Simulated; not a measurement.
Write the native input for the program that does the following.

```
Task                                : band structure
Functional                          : PBEsol
Potentials or basis                 : built-in PAW
Cutoff                              : 420 eV (not typed: the program's choice for these potentials)
k mesh                              : 8 × 8 × 5
Occupations                         : fermi-dirac, width 0.05 eV
Spin                                : spin-orbit coupling, no magnetisation
Path                                : [["G", "X", "S", "Y", "G", "Z", "U", "R", "T", "Z"], ["Y", "T"], ["U", "X"], ["S", "R"]]
Points for each segment of the path : 14
```

HfTaNO3:

```
CELL_PARAMETERS angstrom
3.52345 0.00000 0.00000
0.00000 3.58959 0.00000
0.00000 0.00000 5.29425
ATOMIC_POSITIONS crystal
Ta 0.50000 0.50000 0.76067
Hf 0.00000 0.00000 0.23807
O 0.00000 0.50000 0.05921
O 0.50000 0.00000 0.43836
O 0.00000 0.50000 0.57461
N 0.50000 0.00000 0.92908
```

The cell comes from a database or a generator and needn't be the stable form of this composition.

One way to write it, as run:

input.yaml

```yaml
crystal:
  lattice:
    - [3.523455, 0.0, 0.0]
    - [0.0, 3.589589, 0.0]
    - [0.0, 0.0, 5.294251]
  atoms:
    - { symbol: Ta, position: [0.5, 0.5, 0.760672] }
    - { symbol: Hf, position: [0.0, 0.0, 0.238067] }
    - { symbol: O, position: [0.0, 0.5, 0.059211] }
    - { symbol: O, position: [0.5, 0.0, 0.438362] }
    - { symbol: O, position: [0.0, 0.5, 0.57461] }
    - { symbol: "N", position: [0.5, 0.0, 0.929078] }
hamiltonian:
  xc: pbesol
  pseudopotentials: { kind: paw_fr }
magnetization:
  noncollinear: true
  spin_orbit: true
kpoints:
  mp_grid: { grid: [8, 8, 5] }
  band_path:
    path:
      - [[0.0, 0.0, 0.0], [0.5, 0.0, 0.0], [0.5, 0.5, 0.0], [0.0, 0.5, 0.0], [0.0, 0.0, 0.0], [0.0, 0.0, 0.5], [0.5, 0.0, 0.5], [0.5, 0.5, 0.5], [0.0, 0.5, 0.5], [0.0, 0.0, 0.5]]
      - [[0.0, 0.5, 0.0], [0.0, 0.5, 0.5]]
      - [[0.5, 0.0, 0.5], [0.5, 0.0, 0.0]]
      - [[0.5, 0.5, 0.0], [0.5, 0.5, 0.5]]
    npoints: 14
scf:
  occupations: { method: fermi_dirac, width: 0.05 }
  n_extra_bands: 15
output:
  forces: true
  stress: true
  eigenvalues: true
  fatbands: false
```

Potentials or basis: built-in PAW.

Launch:

```bash
$ dft run input.yaml --threads 2 --pin off --max-ram 5632MiB --backend cpu --events-out ev --progress --plain --runs-dir out
```

Results of the run:

```json
{"Pressure": "-7.6 GPa", "Largest force": "0.271 eV/Å", "Band gap on the k mesh": "1.86 eV, indirect (least direct gap 1.96 eV)", "Band gap along the path": "1.85 eV, indirect (least direct gap 1.96 eV)"}
```

Caveat: the pressure holds a Pulay correction of +0.7 GPa for the finite cutoff; the PAW data sets come from PBE, with cores solved anew for the run's functional, which leaves a small shift of forces and pressure.

Wall time 2.9 min on 2 threads of Arm Neoverse V2, with other jobs on the host, peak memory 1.1 GiB.
